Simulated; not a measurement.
# CsBa3: energies, forces and stress near the listed structure, part 2 of 2

A set of self-consistent runs on CsBa3 under moves of single atoms, random distortions, further strains and shifts, to map its energy surface near the listed cell.

DFT PBEsol, scalar-relativistic, plane waves, PAW.

## (5) A change within a subgroup

What differs from the listed cell: strain xx, yy, zz, yz, xz, xy = +3.5, -5.5, +3.5, +0.0, +0.0, +0.0 %.

The input, input.yaml:

```yaml
crystal:
  lattice:
    - [0.0, 4.9336956773, 5.4036112373]
    - [5.4036112373, 0.0, 5.4036112373]
    - [5.4036112373, 4.9336956773, 0.0]
  atoms:
    - { symbol: Cs, position: [0.0, 0.0, 0.0] }
    - { symbol: Ba, position: [0.25, 0.25, 0.25] }
    - { symbol: Ba, position: [0.75, 0.75, 0.75] }
    - { symbol: Ba, position: [0.5, 0.5, 0.5] }
basis:
  ecutwfc: 420
kpoints:
  mp_grid: { grid: [6, 6, 6] }
hamiltonian:
  xc: pbesol
scf:
  occupations: { method: gaussian, width: 0.1 }
output:
  forces: true
  stress: true
  eigenvalues: true
```

Launch:

```console
> dft run input.yaml --threads 1 --pin off --max-ram 1331MiB --backend cpu --events-out ev --progress --plain --runs-dir out
```

Standard output:

```text
Warning: RAYON_NUM_THREADS=1 ignored (pool sized by the plan → 1); use --threads N
Engine: dft, x86_64-unknown-linux-gnu
Pseudopotentials: kind: paw
Pseudopotential: Cs, paw, valence charge 9, recommended cutoff 420 eV (normal), Cs.paw
Pseudopotential: Ba, paw, valence charge 10, recommended cutoff 420 eV (normal), Ba.paw
Functional definition: PBEsol
  exchange = pbesol_x
  correlation = pbesol_c
Crystal: 4 atoms, lattice volume = 288.118 Å³
Basis set: ecut = 420 eV, 5629 PW (Γ), exchange–correlation on 100×108×100 points (8 copies of the dense FFT grid, shifted against one another)
Bands: 24, of which v1, the nominal top of the filled ones, is band 20 counted from 1 (19 counted from 0)
Symmetry: 16 space group operations
Space group: I4/mmm (ITA 139), of the structure as read, at distance tolerance 6.6e-5 Å
k-points: 30 of 216
Non-local potential: Cs, projectors of the file, l = 0: 3, l = 1: 2, l = 2: 2, l = 3: 2
Non-local potential: Ba, projectors of the file, l = 0: 3, l = 1: 2, l = 2: 2, l = 3: 2
PAW form: soft (Blöchl's): semilocal exchange-correlation on the pseudo side does not see the compensation charge
PAW frozen core: Cs, regenerated for the run's functional, and the local potential with it (the file was generated under x = pbe(κ = 0.804, μ = 0.2195149727645171), c = pbe(β = 0.06672455060314922))
PAW frozen core: Ba, regenerated for the run's functional, and the local potential with it (the file was generated under x = pbe(κ = 0.804, μ = 0.2195149727645171), c = pbe(β = 0.06672455060314922))
PAW one-centre angular grid: Cs, 194 points (default); XC on 64 Gauss nodes
PAW one-centre angular grid: Ba, 194 points (default); XC on 64 Gauss nodes
Initial density: superposition of atomic densities (neutral atoms: chi_scale 0, normalization atom), corrected by the library's trained network
Initial wavefunctions: pseudopotential atomic-orbital guess
Functional: x = pbesol(κ = 0.804, μ = 0.12345679012345678), c = pbesol(β = 0.046)
SCF iter   1: F=—  HF=-23172.937037 eV  |F-HF|=—  |Δ(HF+E_count)|=         —  Δρ=1.51e-3  dr2=5.54e-3  ethr=1.77e-3  ⟨swp⟩=9.3  Hψ=4132  notcnv=0
preconditioner: auto → Kerker (q_TF=auto, 1.955 Å⁻¹)  [metal: Δε(μ)=0.041 eV  Ē_g=1.259 eV  σ=0.100 eV  W_gap=0.23  n_scr=42 (ndim 8)  ℏωp=5.8 eV  f_vac=0.000  D(μ)=7.51/eV (n_scr^D=58)]
SCF iter   2: F=—  HF=-23172.938756 eV  |F-HF|=—  |Δ(HF+E_count)|=   1.72e-3  Δρ=9.17e-4  dr2=2.41e-3  ethr=1.42e-5  ⟨swp⟩=2.5  Hψ=1549  notcnv=0
SCF iter   3: F=—  HF=-23172.939122 eV  |F-HF|=—  |Δ(HF+E_count)|=   3.66e-4  Δρ=1.85e-4  dr2=1.79e-4  ethr=6.18e-6  ⟨swp⟩=3.0  Hψ=1327  notcnv=0
SCF iter   4: F=—  HF=-23172.939143 eV  |F-HF|=—  |Δ(HF+E_count)|=   2.10e-5  Δρ=5.03e-5  dr2=2.31e-5  ethr=4.58e-7  ⟨swp⟩=2.0  Hψ=838  notcnv=0
SCF iter   5: F=—  HF=-23172.939092 eV  |F-HF|=—  |Δ(HF+E_count)|=   5.08e-5  Δρ=2.06e-5  dr2=2.48e-6  ethr=5.93e-8  ⟨swp⟩=2.4  Hψ=1080  notcnv=0
SCF iter   6: F=—  HF=-23172.939091 eV  |F-HF|=—  |Δ(HF+E_count)|=   6.78e-7  Δρ=5.47e-6  dr2=3.45e-7  ethr=6.37e-9  ⟨swp⟩=2.0  Hψ=1038  notcnv=0
SCF iter   7: F=-23172.939091 eV  HF=-23172.939091 eV  |F-HF|=1.10e-8  |Δ(HF+E_count)|=   1.02e-7  Δρ=1.63e-6  dr2=1.98e-8  ethr=2.56e-10  ⟨swp⟩=9.4  Hψ=4023  notcnv=0
SCF 1 converged in 7 iterations: F = -23172.939091 eV  dr2 = 1.98e-8
SCF converged after 7 iterations
Free energy (F): -23172.939091 eV
Harris-Foulkes:  -23172.939091 eV  (|F-HF|=1.10e-8)
Internal energy: -23172.901847 eV  (E = F + TS)
E sigma→0 (E₀):  -23172.920469 eV
Entropy (-TS):   -0.037244 eV (-9.311 meV/atom)
Fermi energy:    4.664220 eV
--- Per-component energies (eV) ---
  E_band       = -360.681604
  E_kinetic    = 638.227280
  E_local      = -1541.597047  (includes V_loc(G=0)·N_el)
  E_nonlocal   = 206.399327
  E_hartree    = 495.651037
  E_xc         = -665.239072
  E_vxc        = -522.339006  (∫ρ·V_xc dr)
  E_paw        = -20404.896101  (= ΣΔE_a)
  E_vpaw       = -132.674125  (= ΣTr[D̂ρ^β])
  E_aug_tail   = -0.000007  (compensation charges beyond the density's cutoff)
  E_ewald      = -1902.045724
  E_core_change = 0.598459  (= ΣΔE_core)
  E_smearing   = -0.037244  (= −TS)
  E_closure    = -0.000000  (closes the sum)
  Σ components = -23172.939091   (vs F -23172.939091, Δ=0.00e0)
--- Forces (eV/Å), atoms counted from 1 ---
  atom   1  Cs    -0.00000000    -0.00000000     0.00000000
  atom   2  Ba    -0.00000000    -0.00000000    -0.00000000
  atom   3  Ba    -0.00000000     0.00000000     0.00000000
  atom   4  Ba     0.00000000    -0.00000000     0.00000000
  max |Σ_I F_I| component: 3.47e-18 eV/Å
--- Stress (GPa, compression-positive) ---
       -0.596241       0.000000       0.000000
        0.000000      -0.419685      -0.000000
        0.000000      -0.000000      -0.596241
  P = ⅓ Tr σ = -0.5374 GPa (-5.374 kbar)
--- Band table (eV; the first three rows and the last of 30) ---
  k-point 0: bands = ["-24.6173", "-24.6106", "-24.4725", "-18.1619", "-9.7844", "-9.7695", "-9.7695", "-9.7535", "-9.7535", "-9.7344", "-9.5944", "-9.5679", "-9.5679", "-5.0199", "-5.0085", "-5.0085", "2.1538", "4.3488", "4.4681", "5.1424", "5.1424", "5.1992", "5.1992", "5.3371"]
  k-point 1: bands = ["-24.6167", "-24.6110", "-24.4728", "-18.1620", "-9.7907", "-9.7765", "-9.7673", "-9.7558", "-9.7494", "-9.7255", "-9.5945", "-9.5708", "-9.5652", "-5.0208", "-5.0095", "-5.0082", "2.3272", "4.4469", "4.5666", "4.9522", "4.9828", "5.1690", "5.2149", "5.2591"]
  k-point 2: bands = ["-24.6152", "-24.6120", "-24.4733", "-18.1620", "-9.7866", "-9.7861", "-9.7774", "-9.7464", "-9.7452", "-9.7279", "-9.5939", "-9.5733", "-9.5600", "-5.0228", "-5.0108", "-5.0077", "2.8029", "4.2848", "4.6989", "4.8231", "4.8662", "5.1440", "5.2301", "5.3464"]
  k-point 29: bands = ["-24.6140", "-24.6124", "-24.4740", "-18.1621", "-9.8202", "-9.8202", "-9.7905", "-9.7220", "-9.7220", "-9.6935", "-9.6311", "-9.5497", "-9.5497", "-5.0282", "-5.0052", "-5.0052", "3.8357", "3.8435", "3.9964", "4.2890", "5.4185", "5.5811", "5.5811", "5.7015"]
```

Wall time 12 s (1 thread of an x86-64 CPU, shared host); peak memory 0.64 GiB.

## (6) A single atom displaced

Against the listed cell: atom 1 (Cs) moved by 0.23 Å.

input.yaml: that of step 5 with these lines changed.

```diff
@@ -2,7 +2,7 @@
   lattice:
-    - [0.0, 4.9336956773, 5.4036112373]
-    - [5.4036112373, 0.0, 5.4036112373]
-    - [5.4036112373, 4.9336956773, 0.0]
+    - [0.0, 5.221284, 5.221284]
+    - [5.221284, 0.0, 5.221284]
+    - [5.221284, 5.221284, 0.0]
   atoms:
-    - { symbol: Cs, position: [0.0, 0.0, 0.0] }
+    - { symbol: Cs, position: [-0.0215464242, 0.0215464242, 0.0215464242] }
     - { symbol: Ba, position: [0.25, 0.25, 0.25] }
```

Launch:

```console
> dft run input.yaml --threads 1 --pin off --max-ram 1331MiB --backend cpu --events-out ev --progress --plain --runs-dir out
```

Standard output:

```text
Warning: RAYON_NUM_THREADS=1 ignored (pool sized by the plan → 1); use --threads N
Engine: dft, x86_64-unknown-linux-gnu
Pseudopotentials: kind: paw
Pseudopotential: Cs, paw, valence charge 9, recommended cutoff 420 eV (normal), Cs.paw
Pseudopotential: Ba, paw, valence charge 10, recommended cutoff 420 eV (normal), Ba.paw
Functional definition: PBEsol
  exchange = pbesol_x
  correlation = pbesol_c
Crystal: 4 atoms, lattice volume = 284.683 Å³
Basis set: ecut = 420 eV, 5601 PW (Γ), exchange–correlation on 100×100×100 points (8 copies of the dense FFT grid, shifted against one another)
Bands: 24, of which v1, the nominal top of the filled ones, is band 20 counted from 1 (19 counted from 0)
Symmetry: 8 space group operations
Space group: I4mm (ITA 107), of the structure as read, at distance tolerance 6.6e-5 Å
k-points: 30 of 216 (time reversal used)
Non-local potential: Cs, projectors of the file, l = 0: 3, l = 1: 2, l = 2: 2, l = 3: 2
Non-local potential: Ba, projectors of the file, l = 0: 3, l = 1: 2, l = 2: 2, l = 3: 2
PAW form: soft (Blöchl's): semilocal exchange-correlation on the pseudo side does not see the compensation charge
PAW frozen core: Cs, regenerated for the run's functional, and the local potential with it (the file was generated under x = pbe(κ = 0.804, μ = 0.2195149727645171), c = pbe(β = 0.06672455060314922))
PAW frozen core: Ba, regenerated for the run's functional, and the local potential with it (the file was generated under x = pbe(κ = 0.804, μ = 0.2195149727645171), c = pbe(β = 0.06672455060314922))
PAW one-centre angular grid: Cs, 194 points (default); XC on 64 Gauss nodes
PAW one-centre angular grid: Ba, 194 points (default); XC on 64 Gauss nodes
Initial density: superposition of atomic densities (neutral atoms: chi_scale 0, normalization atom), corrected by the library's trained network
Initial wavefunctions: pseudopotential atomic-orbital guess
Functional: x = pbesol(κ = 0.804, μ = 0.12345679012345678), c = pbesol(β = 0.046)
SCF iter   1: F=—  HF=-23172.929411 eV  |F-HF|=—  |Δ(HF+E_count)|=         —  Δρ=1.48e-3  dr2=5.52e-3  ethr=1.77e-3  ⟨swp⟩=8.9  Hψ=4103  notcnv=0
preconditioner: auto → Kerker (q_TF=auto, 1.959 Å⁻¹)  [metal: Δε(μ)=0.007 eV  Ē_g=1.267 eV  σ=0.100 eV  W_gap=0.04  n_scr=26 (ndim 8)  ℏωp=5.8 eV  f_vac=0.000  D(μ)=8.27/eV (n_scr^D=58)]
SCF iter   2: F=—  HF=-23172.931346 eV  |F-HF|=—  |Δ(HF+E_count)|=   1.94e-3  Δρ=9.21e-4  dr2=2.60e-3  ethr=1.42e-5  ⟨swp⟩=2.8  Hψ=1546  notcnv=0
SCF iter   3: F=—  HF=-23172.931581 eV  |F-HF|=—  |Δ(HF+E_count)|=   2.35e-4  Δρ=1.96e-4  dr2=2.06e-4  ethr=6.68e-6  ⟨swp⟩=3.0  Hψ=1333  notcnv=0
SCF iter   4: F=—  HF=-23172.931577 eV  |F-HF|=—  |Δ(HF+E_count)|=   4.17e-6  Δρ=5.59e-5  dr2=3.57e-5  ethr=5.29e-7  ⟨swp⟩=2.2  Hψ=857  notcnv=0
SCF iter   5: F=—  HF=-23172.931532 eV  |F-HF|=—  |Δ(HF+E_count)|=   4.51e-5  Δρ=2.56e-5  dr2=4.32e-6  ethr=9.14e-8  ⟨swp⟩=2.2  Hψ=930  notcnv=0
SCF iter   6: F=—  HF=-23172.931531 eV  |F-HF|=—  |Δ(HF+E_count)|=   1.24e-6  Δρ=7.36e-6  dr2=5.24e-7  ethr=1.11e-8  ⟨swp⟩=2.0  Hψ=832  notcnv=0
SCF iter   7: F=-23172.931531 eV  HF=-23172.931531 eV  |F-HF|=7.75e-9  |Δ(HF+E_count)|=   1.40e-7  Δρ=1.60e-6  dr2=1.64e-8  ethr=2.56e-10  ⟨swp⟩=9.7  Hψ=4171  notcnv=0
SCF 1 converged in 7 iterations: F = -23172.931531 eV  dr2 = 1.64e-8
SCF converged after 7 iterations
Free energy (F): -23172.931531 eV
Harris-Foulkes:  -23172.931531 eV  (|F-HF|=7.75e-9)
Internal energy: -23172.890607 eV  (E = F + TS)
E sigma→0 (E₀):  -23172.911069 eV
Entropy (-TS):   -0.040924 eV (-10.231 meV/atom)
Fermi energy:    4.740245 eV
--- Per-component energies (eV) ---
  E_band       = -357.069068
  E_kinetic    = 638.573340
  E_local      = -1532.216118  (includes V_loc(G=0)·N_el)
  E_nonlocal   = 206.448571
  E_hartree    = 492.703533
  E_xc         = -665.424181
  E_vxc        = -522.595318  (∫ρ·V_xc dr)
  E_paw        = -20404.914402  (= ΣΔE_a)
  E_vpaw       = -132.686927  (= ΣTr[D̂ρ^β])
  E_aug_tail   = -0.000007  (compensation charges beyond the density's cutoff)
  E_ewald      = -1908.659804
  E_core_change = 0.598459  (= ΣΔE_core)
  E_smearing   = -0.040924  (= −TS)
  E_closure    = -0.000000  (closes the sum)
  Σ components = -23172.931531   (vs F -23172.931531, Δ=0.00e0)
--- Forces (eV/Å), atoms counted from 1 ---
  atom   1  Cs    -0.21889692     0.00000000    -0.00000000
  atom   2  Ba     0.10068418    -0.00000000     0.00000000
  atom   3  Ba     0.10068418    -0.00000000    -0.00000000
  atom   4  Ba     0.01753082     0.00000000     0.00000000
  max |Σ_I F_I| component: 2.27e-6 eV/Å
--- Stress (GPa, compression-positive) ---
       -0.487559      -0.000000       0.000000
       -0.000000      -0.467961       0.000000
        0.000000       0.000000      -0.467961
  P = ⅓ Tr σ = -0.4745 GPa (-4.745 kbar)
--- Band table (eV; the first three rows and the last of 30) ---
  k-point 0: bands = ["-24.5167", "-24.5105", "-24.3626", "-18.0845", "-9.6701", "-9.6701", "-9.6648", "-9.6624", "-9.6577", "-9.6577", "-9.4705", "-9.4685", "-9.4685", "-4.9386", "-4.9386", "-4.9370", "2.2264", "4.4678", "4.4843", "5.2877", "5.2877", "5.3243", "5.3372", "5.3600"]
  k-point 1: bands = ["-24.5161", "-24.5108", "-24.3629", "-18.0846", "-9.6851", "-9.6782", "-9.6763", "-9.6535", "-9.6520", "-9.6386", "-9.4737", "-9.4672", "-9.4661", "-4.9406", "-4.9383", "-4.9366", "2.4014", "4.5671", "4.5809", "5.0463", "5.1074", "5.2886", "5.3027", "5.3700"]
  k-point 2: bands = ["-24.5146", "-24.5117", "-24.3635", "-18.0847", "-9.6885", "-9.6881", "-9.6848", "-9.6476", "-9.6470", "-9.6333", "-9.4784", "-9.4625", "-9.4612", "-4.9437", "-4.9378", "-4.9361", "2.8806", "4.3750", "4.8225", "4.8241", "4.9581", "5.3042", "5.3065", "5.3909"]
  k-point 29: bands = ["-24.5132", "-24.5124", "-24.3642", "-18.0848", "-9.7266", "-9.7041", "-9.6741", "-9.6532", "-9.6228", "-9.6104", "-9.4869", "-9.4605", "-9.4532", "-4.9458", "-4.9388", "-4.9320", "3.8986", "3.9676", "4.0153", "4.3485", "5.3045", "5.5470", "5.5991", "5.6377"]
```

Wall time 16 s (1 thread of an x86-64 CPU, shared host); peak memory 0.59 GiB.

Sizes of the forces (eV/Å): Cs1 0.22, Ba2 0.10, Ba3 0.10, Ba4 0.02.

## (7) A change within a subgroup

The change: strain xx, yy, zz, yz, xz, xy = +2.9, -3.1, +2.9, +0.0, +0.0, +0.0 %.

The input, input.yaml:

```yaml
crystal:
  lattice:
    - [0.0, 5.0592675575, 5.3725445975]
    - [5.3725445975, 0.0, 5.3725445975]
    - [5.3725445975, 5.0592675575, 0.0]
  atoms:
    - { symbol: Cs, position: [0.0, 0.0, 0.0] }
    - { symbol: Ba, position: [0.25, 0.25, 0.25] }
    - { symbol: Ba, position: [0.75, 0.75, 0.75] }
    - { symbol: Ba, position: [0.5, 0.5, 0.5] }
basis:
  ecutwfc: 420
kpoints:
  mp_grid: { grid: [6, 6, 6] }
hamiltonian:
  xc: pbesol
scf:
  occupations: { method: gaussian, width: 0.1 }
output:
  forces: true
  stress: true
  eigenvalues: true
  populations: true
```

Launch:

```console
> dft run input.yaml --threads 1 --pin off --max-ram 1331MiB --backend cpu --events-out ev --progress --plain --runs-dir out
```

Standard output:

```text
Warning: RAYON_NUM_THREADS=1 ignored (pool sized by the plan → 1); use --threads N
Engine: dft, x86_64-unknown-linux-gnu
Pseudopotentials: kind: paw
Pseudopotential: Cs, paw, valence charge 9, recommended cutoff 420 eV (normal), Cs.paw
Pseudopotential: Ba, paw, valence charge 10, recommended cutoff 420 eV (normal), Ba.paw
Functional definition: PBEsol
  exchange = pbesol_x
  correlation = pbesol_c
Crystal: 4 atoms, lattice volume = 292.064 Å³
Basis set: ecut = 420 eV, 5721 PW (Γ), exchange–correlation on 100×108×100 points (8 copies of the dense FFT grid, shifted against one another)
Bands: 24, of which v1, the nominal top of the filled ones, is band 20 counted from 1 (19 counted from 0)
Symmetry: 16 space group operations
Space group: I4/mmm (ITA 139), of the structure as read, at distance tolerance 6.6e-5 Å
k-points: 30 of 216
Non-local potential: Cs, projectors of the file, l = 0: 3, l = 1: 2, l = 2: 2, l = 3: 2
Non-local potential: Ba, projectors of the file, l = 0: 3, l = 1: 2, l = 2: 2, l = 3: 2
PAW form: soft (Blöchl's): semilocal exchange-correlation on the pseudo side does not see the compensation charge
PAW frozen core: Cs, regenerated for the run's functional, and the local potential with it (the file was generated under x = pbe(κ = 0.804, μ = 0.2195149727645171), c = pbe(β = 0.06672455060314922))
PAW frozen core: Ba, regenerated for the run's functional, and the local potential with it (the file was generated under x = pbe(κ = 0.804, μ = 0.2195149727645171), c = pbe(β = 0.06672455060314922))
PAW one-centre angular grid: Cs, 194 points (default); XC on 64 Gauss nodes
PAW one-centre angular grid: Ba, 194 points (default); XC on 64 Gauss nodes
Initial density: superposition of atomic densities (neutral atoms: chi_scale 0, normalization atom), corrected by the library's trained network
Initial wavefunctions: pseudopotential atomic-orbital guess
Functional: x = pbesol(κ = 0.804, μ = 0.12345679012345678), c = pbesol(β = 0.046)
SCF iter   1: F=—  HF=-23172.927341 eV  |F-HF|=—  |Δ(HF+E_count)|=         —  Δρ=1.49e-3  dr2=5.53e-3  ethr=1.77e-3  ⟨swp⟩=9.4  Hψ=4104  notcnv=0
preconditioner: auto → Kerker (q_TF=auto, 1.951 Å⁻¹)  [metal: Δε(μ)=0.027 eV  Ē_g=1.260 eV  σ=0.100 eV  W_gap=0.15  n_scr=26 (ndim 8)  ℏωp=5.7 eV  f_vac=0.000  D(μ)=7.81/eV (n_scr^D=58)]
SCF iter   2: F=—  HF=-23172.928983 eV  |F-HF|=—  |Δ(HF+E_count)|=   1.64e-3  Δρ=9.12e-4  dr2=2.46e-3  ethr=1.42e-5  ⟨swp⟩=2.7  Hψ=1603  notcnv=0
SCF iter   3: F=—  HF=-23172.929410 eV  |F-HF|=—  |Δ(HF+E_count)|=   4.27e-4  Δρ=1.85e-4  dr2=1.83e-4  ethr=6.30e-6  ⟨swp⟩=3.0  Hψ=1330  notcnv=0
SCF iter   4: F=—  HF=-23172.929429 eV  |F-HF|=—  |Δ(HF+E_count)|=   1.94e-5  Δρ=5.04e-5  dr2=2.50e-5  ethr=4.70e-7  ⟨swp⟩=2.1  Hψ=854  notcnv=0
SCF iter   5: F=—  HF=-23172.929377 eV  |F-HF|=—  |Δ(HF+E_count)|=   5.27e-5  Δρ=2.22e-5  dr2=3.00e-6  ethr=6.41e-8  ⟨swp⟩=2.7  Hψ=1158  notcnv=0
SCF iter   6: F=—  HF=-23172.929376 eV  |F-HF|=—  |Δ(HF+E_count)|=   9.16e-7  Δρ=5.08e-6  dr2=3.35e-7  ethr=7.70e-9  ⟨swp⟩=2.0  Hψ=926  notcnv=0
SCF iter   7: F=-23172.929376 eV  HF=-23172.929376 eV  |F-HF|=2.85e-9  |Δ(HF+E_count)|=   9.40e-8  Δρ=1.22e-6  dr2=1.02e-8  ethr=2.56e-10  ⟨swp⟩=9.6  Hψ=4126  notcnv=0
SCF 1 converged in 7 iterations: F = -23172.929376 eV  dr2 = 1.02e-8
SCF converged after 7 iterations
Free energy (F): -23172.929376 eV
Harris-Foulkes:  -23172.929376 eV  (|F-HF|=2.85e-9)
Internal energy: -23172.890706 eV  (E = F + TS)
E sigma→0 (E₀):  -23172.910041 eV
Entropy (-TS):   -0.038670 eV (-9.668 meV/atom)
Fermi energy:    4.577269 eV
--- Per-component energies (eV) ---
  E_band       = -364.711412
  E_kinetic    = 637.914728
  E_local      = -1553.978973  (includes V_loc(G=0)·N_el)
  E_nonlocal   = 206.334794
  E_hartree    = 499.874997
  E_xc         = -665.051914
  E_vxc        = -522.079828  (∫ρ·V_xc dr)
  E_paw        = -20404.871180  (= ΣΔE_a)
  E_vpaw       = -132.653377  (= ΣTr[D̂ρ^β])
  E_aug_tail   = -0.000007  (compensation charges beyond the density's cutoff)
  E_ewald      = -1893.711611
  E_core_change = 0.598459  (= ΣΔE_core)
  E_smearing   = -0.038670  (= −TS)
  E_closure    = -0.000000  (closes the sum)
  Σ components = -23172.929376   (vs F -23172.929376, Δ=0.00e0)
--- Forces (eV/Å), atoms counted from 1 ---
  atom   1  Cs     0.00000000    -0.00000000    -0.00000000
  atom   2  Ba    -0.00000000    -0.00000000     0.00000000
  atom   3  Ba     0.00000000     0.00000000    -0.00000000
  atom   4  Ba     0.00000000    -0.00000000     0.00000000
  max |Σ_I F_I| component: 3.47e-18 eV/Å
--- Stress (GPa, compression-positive) ---
       -0.624855      -0.000000       0.000000
       -0.000000      -0.557899       0.000000
        0.000000       0.000000      -0.624855
  P = ⅓ Tr σ = -0.6025 GPa (-6.025 kbar)
--- Band table (eV; the first three rows and the last of 30) ---
  k-point 0: bands = ["-24.7323", "-24.7268", "-24.5817", "-18.2557", "-9.8862", "-9.8760", "-9.8760", "-9.8682", "-9.8682", "-9.8543", "-9.6987", "-9.6808", "-9.6808", "-5.1074", "-5.1015", "-5.1015", "2.0746", "4.2955", "4.3762", "5.0759", "5.0759", "5.1196", "5.1196", "5.2077"]
  k-point 1: bands = ["-24.7318", "-24.7270", "-24.5819", "-18.2558", "-9.8946", "-9.8844", "-9.8797", "-9.8644", "-9.8623", "-9.8443", "-9.6986", "-9.6829", "-9.6784", "-5.1081", "-5.1023", "-5.1012", "2.2448", "4.3907", "4.4710", "4.8672", "4.8982", "5.1036", "5.1257", "5.1429"]
  k-point 2: bands = ["-24.7305", "-24.7278", "-24.5824", "-18.2558", "-9.8939", "-9.8936", "-9.8882", "-9.8577", "-9.8577", "-9.8436", "-9.6988", "-9.6835", "-9.6737", "-5.1101", "-5.1031", "-5.1008", "2.7126", "4.1831", "4.6352", "4.7168", "4.7777", "5.0755", "5.1408", "5.2386"]
  k-point 29: bands = ["-24.7291", "-24.7287", "-24.5830", "-18.2559", "-9.9269", "-9.9269", "-9.8928", "-9.8348", "-9.8348", "-9.8164", "-9.7318", "-9.6640", "-9.6640", "-5.1156", "-5.0983", "-5.0983", "3.7312", "3.7824", "3.8277", "4.1712", "5.2963", "5.5142", "5.5142", "5.5178"]
--- Löwdin populations: 4 sites ---
  site symbol       q [e]
     0     Cs      9.1898
     1     Ba      9.4069
     2     Ba      9.4069
     3     Ba      9.4816
  spilling = 0.038842 (of n_electrons = 39.000000)
```

It took 12 s on 1 thread of an x86-64 CPU, shared host; peak memory 0.63 GiB.

By site:

```
atom  Löwdin electrons
 Cs1              9.19
 Ba2              9.41
 Ba3              9.41
 Ba4              9.48
```

The Löwdin counts miss 1.51 of the 39 electrons, which the atomic orbitals do not span, so they are no charges.

## (8) All points side by side

The summary covers parts 1 to 2.

| step | case | energy (meV/atom) | pressure (GPa) | largest force (eV/Å) | gap on the mesh (eV) |
| --- | --- | --- | --- | --- | --- |
| 2 | a distortion that keeps the symmetry | +0.0 | -0.5 | 0.00 | 0.00 |
| 3 | a random distortion, cell strained | -1.0* | -0.3 | 0.10 | 0.00 |
| 4 | a change within a subgroup | -4.0* | -0.4 | 0.00 | 0.00 |
| 5 | a change within a subgroup | +1.6* | -0.5 | 0.00 | 0.00 |
| 6 | a single atom displaced | +3.9* | -0.5 | 0.22 | 0.00 |
| 7 | a change within a subgroup | +4.2* | -0.6 | 0.00 | 0.00 |

Energies are counted from step 2, with the smearing taken to zero; a star marks another k mesh, which can shift energies by itself, so starred rows don't rank against the others. A gap of 0.00 means none on the mesh at this level.

In words: Among the distorted cells of the listed formula and level the largest force, 0.22 eV/Å, acts on Cs1 in step 6. The pressure is -0.3 GPa in the smallest cell and -0.6 GPa in the largest; between them shape and moved atoms count too. The distorted cells of the listed formula and level show no gap on the mesh.
